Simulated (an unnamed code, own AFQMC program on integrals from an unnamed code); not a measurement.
**The boron atom (doublet): AFQMC on the coupled-cluster ladder, def2-SVP**

Aim: compute the boron atom (doublet) with auxiliary-field quantum Monte Carlo on the same integrals as coupled cluster, and set the energies side by side.

Program: unnamed code, Gaussian basis, and an in-house AFQMC program on its integrals; all values are calculated. Level of theory: def2-SVP, frozen cores. These are calculated values, not measurements.

Plan: Full CI; PBE (unrestricted); r2SCAN (unrestricted); PBE0 (unrestricted); B3LYP (unrestricted); wB97M-V (unrestricted); B2PLYP (unrestricted); CCSD(T) on UHF; Full CI; Full CI (quartet); Phaseless AFQMC, CISD trial on UHF; Phaseless AFQMC, single-determinant trial on UHF; Free-projection AFQMC, CISD trial on UHF.

### 1 The atom

A free atom, in its lowest state of this spin that the program finds.

1 atom, charge 0, spin multiplicity 2.

### 2 Full CI

in.yaml

```yaml
crystal:
  periodic: [false, false, false]
  atoms:
    - {symbol: B, position_ang: [0.000000, 0.000000, 0.000000]}
basis:
  gaussian: {orbitals: def2-SVP}
magnetization: {spin_polarized: false, initial_magnetization: 1}
correlation: {method: fci, electrons: outside_noble_gas}
```

Launch:

```sh
$ dft run in.yaml --threads 1 --pin off --events-out ev --progress --plain --max-ram 15360MiB --backend cuda --devices 0, --max-vram 18GiB
```

Output:

```text
Functional definition: HF
  name "HF"
  cite "Fock, Z. Phys. 61, 126 (1930) doi:10.1007/BF01340294"
  parent pbe
  exchange = exact_x
  correlation = 0
91 factors; integrals over basis functions are off by at most 1.9e-8 eV
mean field evaluation 1: about -666.2884 eV, gradient 3.8e0 eV
mean field evaluation 2: about -666.2884 eV, gradient 3.8e0 eV
mean field evaluation 4: about -666.6109 eV, gradient 4.6e-1 eV
mean field evaluation 8: about -666.6130 eV, gradient 5.3e-6 eV
mean field evaluation 16: about -666.6130 eV, gradient 2.1e-1 eV
mean field -666.61304717 eV, -24.4975776370 hartree, gradient 5.3e-6 eV, S^2 0.750000; 3 other end points of the search recorded, 0 dependent functions left out
mean field evaluation 32: about -666.6944 eV, gradient 9.5e-2 eV
1 core orbitals not correlated: weight in the atoms' cores, before any rotation towards them, 1.000 or more for the frozen orbitals, at most 0.000 for the correlated occupied ones
reference -666.61304717 eV, -24.4975776370 hartree; 2, 1 occupied and 11, 12 virtual orbitals, 91 factors
state -668.27409343 eV, -24.5586199613 hartree
Total energy: -668.27409343 eV, -24.5586199613 hartree
```

Wall time 4.8 s (1 × NVIDIA H100 80GB HBM3 with 1 thread of AMD EPYC 7R13 (Zen 3), shared host).

From the report: 132 determinants, symmetry B3u.

### 3 PBE (unrestricted)

in.yaml

```yaml
crystal:
  periodic: [false, false, false]
  atoms:
    - {symbol: B, position_ang: [0.000000, 0.000000, 0.000000]}
basis:
  gaussian: {orbitals: def2-SVP}
magnetization: {spin_polarized: true, initial_magnetization: 1}
hamiltonian: {xc: {name: PBE}}
output: {orbitals: {seedname: orbitals}}
```

Launch:

```sh
$ dft run in.yaml --threads 1 --pin off --events-out ev --progress --plain --max-ram 5120MiB --backend cpu
```

Output:

```text
Functional definition: PBE
  name "PBE"
  cite "Perdew, Burke & Ernzerhof, Phys. Rev. Lett. 77, 3865 (1996) doi:10.1103/PhysRevLett.77.3865"
  parent pbe
  parameter kappa = 0.804
  parameter beta = 0.06672455060314922
  exchange = pbe_x(kappa = kappa, mu = beta*pi^2/3)
  correlation = pbe_c(beta = beta)
134 factors; their error is unknown
mean field evaluation 1: about -668.8322 eV, gradient 2.7e0 eV
mean field evaluation 2: about -668.8945 eV, gradient 8.8e-1 eV
mean field evaluation 4: about -668.9042 eV, gradient 2.0e-3 eV
mean field evaluation 8: about -668.8975 eV, gradient 1.3e-4 eV
mean field evaluation 16: about -668.8975 eV, gradient 7.9e-5 eV
mean field -668.89751455 eV, -24.5815302646 hartree, gradient 1.0e-6 eV, S^2 0.751957; 2 other end points of the search recorded, 0 dependent functions left out
reference -668.89753747 eV, -24.5815311069 hartree; 3, 2 occupied and 11, 12 virtual orbitals, 134 factors
Total energy: -668.89753747 eV, -24.5815311069 hartree
```

Wall time 0.36 s (1 thread of AMD EPYC 7R13 (Zen 3), shared host).

From the report: ⟨S²⟩ of the determinant 0.752 (pure doublet: 0.75).

### 4 r2SCAN (unrestricted)

Edit in.yaml of step 3 so:

```diff
@@ -7,3 +7,2 @@
 magnetization: {spin_polarized: true, initial_magnetization: 1}
-hamiltonian: {xc: {name: PBE}}
-output: {orbitals: {seedname: orbitals}}
+hamiltonian: {xc: {name: r2SCAN}}
```

The command is unchanged.

Output:

```text
Functional definition: r2SCAN
  name "r2SCAN"
  cite "Furness, Kaplan, Ning, Perdew & Sun, J. Phys. Chem. Lett. 11, 8208 (2020) doi:10.1021/acs.jpclett.0c02405"
  cite "Furness, Kaplan, Ning, Perdew & Sun, J. Phys. Chem. Lett. 11, 9248 (2020) doi:10.1021/acs.jpclett.0c03077"
  parent r2scan
  parameter k0 = 0.174
  parameter k1 = 0.065
  parameter a1 = 4.9479
  exchange = r2scan_x(k0 = k0, k1 = k1, a1 = a1)
  correlation = r2scan_c
134 factors; their error is unknown
mean field evaluation 1: about -669.5288 eV, gradient 2.9e0 eV
mean field evaluation 2: about -669.5947 eV, gradient 5.7e-1 eV
mean field evaluation 4: about -669.5981 eV, gradient 5.2e-3 eV
mean field evaluation 8: about -669.5900 eV, gradient 7.8e-4 eV
mean field evaluation 16: about -669.5900 eV, gradient 1.6e-5 eV
mean field evaluation 32: about -669.5900 eV, gradient 2.2e-4 eV
mean field -669.59001776 eV, -24.6069792883 hartree, gradient 1.0e-5 eV, S^2 0.754356; 3 other end points of the search recorded, 0 dependent functions left out
reference -669.59002608 eV, -24.6069795938 hartree; 3, 2 occupied and 11, 12 virtual orbitals, 134 factors
Total energy: -669.59002608 eV, -24.6069795938 hartree
```

Wall time 0.86 s (1 thread of AMD EPYC 7R13 (Zen 3), shared host).

From the report: ⟨S²⟩ of the determinant 0.754 (pure doublet: 0.75).

### 5 PBE0 (unrestricted)

Edit in.yaml of step 4 so:

```diff
@@ -7,2 +7,3 @@
 magnetization: {spin_polarized: true, initial_magnetization: 1}
-hamiltonian: {xc: {name: r2SCAN}}
+hamiltonian: {xc: {name: PBE0}}
+output: {orbitals: {seedname: orbitals}}
```

The command is unchanged.

Output:

```text
Functional definition: PBE0
  name "PBE0"
  cite "Adamo & Barone, J. Chem. Phys. 110, 6158 (1999) doi:10.1063/1.478522"
  cite "Perdew, Burke & Ernzerhof, Phys. Rev. Lett. 77, 3865 (1996) doi:10.1103/PhysRevLett.77.3865"
  parent pbe
  parameter a = 0.25
  parameter kappa = 0.804
  parameter beta = 0.06672455060314922
  exchange = (1 - a)*pbe_x(kappa = kappa, mu = beta*pi^2/3) + a*exact_x
  correlation = pbe_c(beta = beta)
134 factors; their error is unknown
mean field evaluation 1: about -669.0578 eV, gradient 2.4e0 eV
mean field evaluation 2: about -669.1102 eV, gradient 4.7e-1 eV
mean field evaluation 4: about -669.1095 eV, gradient 7.9e-2 eV
mean field evaluation 8: about -669.1095 eV, gradient 1.6e-5 eV
mean field -669.10951838 eV, -24.5893212619 hartree, gradient 1.6e-5 eV, S^2 0.752361; 0 other end points of the search recorded, 0 dependent functions left out
reference -669.10953556 eV, -24.5893218931 hartree; 3, 2 occupied and 11, 12 virtual orbitals, 134 factors
Total energy: -669.10953556 eV, -24.5893218931 hartree
```

It took 0.23 s on 1 thread of AMD EPYC 7R13 (Zen 3), shared host.

From the report: ⟨S²⟩ of the determinant 0.752 (pure doublet: 0.75).

### 6 B3LYP (unrestricted)

Edit in.yaml of step 5 so:

```diff
@@ -7,3 +7,2 @@
 magnetization: {spin_polarized: true, initial_magnetization: 1}
-hamiltonian: {xc: {name: PBE0}}
-output: {orbitals: {seedname: orbitals}}
+hamiltonian: {xc: {name: B3LYP}}
```

Same command.

Output:

```text
Functional definition: B3LYP
  name "B3LYP"
  cite "Stephens, Devlin, Chabalowski & Frisch, J. Phys. Chem. 98, 11623 (1994) doi:10.1021/j100096a001"
  cite "Becke, Phys. Rev. A 38, 3098 (1988) doi:10.1103/PhysRevA.38.3098"
  cite "Lee, Yang & Parr, Phys. Rev. B 37, 785 (1988) doi:10.1103/PhysRevB.37.785"
  cite "Vosko, Wilk & Nusair, Can. J. Phys. 58, 1200 (1980) doi:10.1139/p80-159"
  parameter a0 = 0.2
  parameter ax = 0.72
  parameter ac = 0.81
  exchange = (1 - a0 - ax)*slater_x + ax*b88_x + a0*exact_x
  correlation = (1 - ac)*vwn_rpa_c + ac*lyp_c
134 factors; their error is unknown
mean field evaluation 1: about -670.2945 eV, gradient 2.3e0 eV
mean field evaluation 2: about -670.3449 eV, gradient 4.6e-1 eV
mean field evaluation 4: about -670.3474 eV, gradient 3.5e-3 eV
mean field evaluation 8: about -670.3434 eV, gradient 1.1e-4 eV
mean field -670.34337407 eV, -24.6346646222 hartree, gradient 1.2e-6 eV, S^2 0.752254; 0 other end points of the search recorded, 0 dependent functions left out
reference -670.34352326 eV, -24.6346701046 hartree; 3, 2 occupied and 11, 12 virtual orbitals, 134 factors
Total energy: -670.34352326 eV, -24.6346701046 hartree
```

It took 0.23 s on 1 thread of AMD EPYC 7R13 (Zen 3), shared host.

From the report: ⟨S²⟩ of the determinant 0.752 (pure doublet: 0.75).

### 7 wB97M-V (unrestricted)

Edit in.yaml of step 6 so:

```diff
@@ -7,2 +7,3 @@
 magnetization: {spin_polarized: true, initial_magnetization: 1}
-hamiltonian: {xc: {name: B3LYP}}
+hamiltonian: {xc: {name: wB97M-V}}
+output: {orbitals: {seedname: orbitals}}
```

Launched as before.

Output:

```text
Functional definition: wB97M-V
  name "wB97M-V"
  cite "Mardirossian & Head-Gordon, J. Chem. Phys. 144, 214110 (2016) doi:10.1063/1.4952647"
  cite "Becke, J. Chem. Phys. 107, 8554 (1997) doi:10.1063/1.475007"
  cite "Vydrov & Van Voorhis, J. Chem. Phys. 133, 244103 (2010) doi:10.1063/1.3521275"
  # Of w^i u^j: cxij and so on, Table III.
  parameter omega = 0.3/bohr
  parameter cx = 0.15
  parameter cx01 = 1.007
  parameter cx10 = 0.259
  parameter css00 = 0.443
  parameter css04 = -1.437
  parameter css10 = -4.535
  parameter css20 = -3.390
  parameter css43 = 4.278
  parameter cos00 = 1.000
  parameter cos10 = 1.358
  parameter cos20 = 2.924
  parameter cos21 = -8.812
  parameter cos60 = -1.390
  parameter cos61 = 9.142
  parameter b = 6.0
  parameter c = 0.01
  gx(w, u) = 1 - cx + cx01*u + cx10*w
  gss(w, u) = css00 + css04*u^4 + css10*w + css20*w^2 + css43*w^4*u^3
  gos(w, u) = cos00 + cos10*w + (cos20 + cos21*u)*w^2 + (cos60 + cos61*u)*w^6
  exchange = spin_sum(e_x_unif_sr(omega)*gx(b97_w, b97_u_x)) + cx*exact_x_sr(omega) + exact_x_lr(omega)
  correlation = spin_sum(e_c_pw_mod_same_spin*gss(b97_w, b97_u_same))
      + integral(e_c_pw_mod_opposite_spin*gos(b97_w_opposite, b97_u_opposite)) + vv10(b, c)
134 factors; their error is unknown
30 factors; integrals over basis functions are off by at most 9.9e-5 eV
mean field evaluation 1: about -669.8702 eV, gradient 1.5e0 eV
mean field evaluation 2: about -669.9042 eV, gradient 4.9e-1 eV
mean field evaluation 4: about -669.9039 eV, gradient 6.7e-2 eV
mean field evaluation 8: about -669.9040 eV, gradient 1.3e-4 eV
mean field -669.90403390 eV, -24.6185191687 hartree, gradient 3.5e-6 eV, S^2 0.750626; 0 other end points of the search recorded, 0 dependent functions left out
reference -669.90405895 eV, -24.6185200891 hartree; 3, 2 occupied and 11, 12 virtual orbitals, 134 factors
Total energy: -669.90405895 eV, -24.6185200891 hartree
```

Run time: 0.53 s. Hardware: 1 thread of AMD EPYC 7R13 (Zen 3), shared host.

From the report: ⟨S²⟩ of the determinant 0.751 (pure doublet: 0.75).

### 8 B2PLYP (unrestricted)

in.yaml

```yaml
crystal:
  periodic: [false, false, false]
  atoms:
    - {symbol: B, position_ang: [0.000000, 0.000000, 0.000000]}
basis:
  gaussian: {orbitals: def2-SVP}
magnetization: {spin_polarized: true, initial_magnetization: 1}
hamiltonian: {xc: {name: B2PLYP}}
correlation: {electrons: outside_noble_gas}
```

Same command.

Output:

```text
Functional definition: B2PLYP
  name "B2PLYP"
  cite "Grimme, J. Chem. Phys. 124, 034108 (2006) doi:10.1063/1.2148954"
  cite "Becke, Phys. Rev. A 38, 3098 (1988) doi:10.1103/PhysRevA.38.3098"
  cite "Lee, Yang & Parr, Phys. Rev. B 37, 785 (1988) doi:10.1103/PhysRevB.37.785"
  parameter a = 0.53
  parameter c = 0.27
  exchange = (1 - a)*b88_x + a*exact_x
  correlation = (1 - c)*lyp_c + c*(mp2_os + mp2_ss)
73 factors; integrals over basis functions are off by at most 1.3e-4 eV
mean field evaluation 1: about -669.0156 eV, gradient 2.9e0 eV
mean field evaluation 2: about -669.0161 eV, gradient 2.9e0 eV
mean field evaluation 4: about -669.1289 eV, gradient 6.8e-2 eV
mean field evaluation 8: about -669.1289 eV, gradient 2.0e-3 eV
mean field -669.12891396 eV, -24.5900340360 hartree, gradient 4.7e-6 eV, S^2 0.753354; 0 other end points of the search recorded, 0 dependent functions left out
1 core orbitals not correlated: weight in the atoms' cores, before any rotation towards them, 1.000 or more for the frozen orbitals, at most 0.000 for the correlated occupied ones
reference -669.12900851 eV, -24.5900375110 hartree; 2, 1 occupied and 11, 12 virtual orbitals, 73 factors
second order -1.29295716 eV of doubles, -0.00000000 eV of singles
Total energy: -669.47810695 eV, -24.6028666418 hartree
```

It took 0.23 s on 1 thread of AMD EPYC 7R13 (Zen 3), shared host.

From the report: ⟨S²⟩ of the determinant 0.753 (pure doublet: 0.75).

### 9 CCSD(T) on UHF

in.yaml

```yaml
crystal:
  periodic: [false, false, false]
  atoms:
    - {symbol: B, position_ang: [0.000000, 0.000000, 0.000000]}
basis:
  gaussian: {orbitals: def2-SVP}
magnetization: {spin_polarized: true, initial_magnetization: 1}
correlation: {method: ccsd_t, electrons: outside_noble_gas, hamiltonian_folder: ham}
```

Launch:

```sh
$ dft run in.yaml --threads 1 --pin off --events-out ev --progress --plain --max-ram 15360MiB --backend cuda --devices 0, --max-vram 18GiB
```

Output:

```text
Functional definition: HF
  name "HF"
  cite "Fock, Z. Phys. 61, 126 (1930) doi:10.1007/BF01340294"
  parent pbe
  exchange = exact_x
  correlation = 0
73 factors; integrals over basis functions are off by at most 1.3e-4 eV
mean field evaluation 1: about -666.3808 eV, gradient 4.5e0 eV
mean field evaluation 2: about -666.3811 eV, gradient 4.5e0 eV
mean field evaluation 4: about -666.6924 eV, gradient 3.0e-1 eV
mean field evaluation 8: about -666.6941 eV, gradient 5.8e-6 eV
mean field evaluation 16: about -666.6938 eV, gradient 1.0e-1 eV
mean field evaluation 32: about -665.3858 eV, gradient 5.8e0 eV
mean field evaluation 64: about -666.6414 eV, gradient 1.8e0 eV
mean field -666.69405939 eV, -24.5005547810 hartree, gradient 7.6e-7 eV, S^2 0.755637; 6 other end points of the search recorded, 0 dependent functions left out
1 core orbitals not correlated: weight in the atoms' cores, before any rotation towards them, 1.000 or more for the frozen orbitals, at most 0.000 for the correlated occupied ones
reference -666.69405939 eV, -24.5005547810 hartree; 2, 1 occupied and 11, 12 virtual orbitals, 73 factors
second order -0.97613178 eV of doubles, -0.00000000 eV of singles
cycle   1  -1.30190254 eV  change   -3.3e-1 eV  update   6.1e-2
cycle   2  -1.53409213 eV  change   -2.3e-1 eV  update   3.0e-2
cycle   3  -1.54577073 eV  change   -1.2e-2 eV  update   5.8e-3
cycle   4  -1.54936530 eV  change   -3.6e-3 eV  update   7.8e-4
cycle   5  -1.54790336 eV  change    1.5e-3 eV  update   1.7e-4
cycle   6  -1.54838899 eV  change   -4.9e-4 eV  update   6.0e-5
cycle   7  -1.54829357 eV  change    9.5e-5 eV  update   1.6e-5
cycle   8  -1.54832061 eV  change   -2.7e-5 eV  update   3.6e-6
cycle   9  -1.54831467 eV  change    5.9e-6 eV  update   8.0e-7
cycle  10  -1.54831533 eV  change   -6.6e-7 eV  update   1.2e-7
perturbative correction -0.02308926 eV, -0.0008485146 hartree
Total energy: -668.26546398 eV, -24.5583028346 hartree
```

Wall time 6 s (1 × NVIDIA H100 80GB HBM3 with 1 thread of AMD EPYC 7R13 (Zen 3), shared host).

From the report: ⟨S²⟩ of the determinant 0.756 (pure doublet: 0.75); correlation -1.5714 eV; T1 0.011; largest double amplitude 0.14.

This run also writes the integrals to the folder ham.

[end of part 1 of 2]
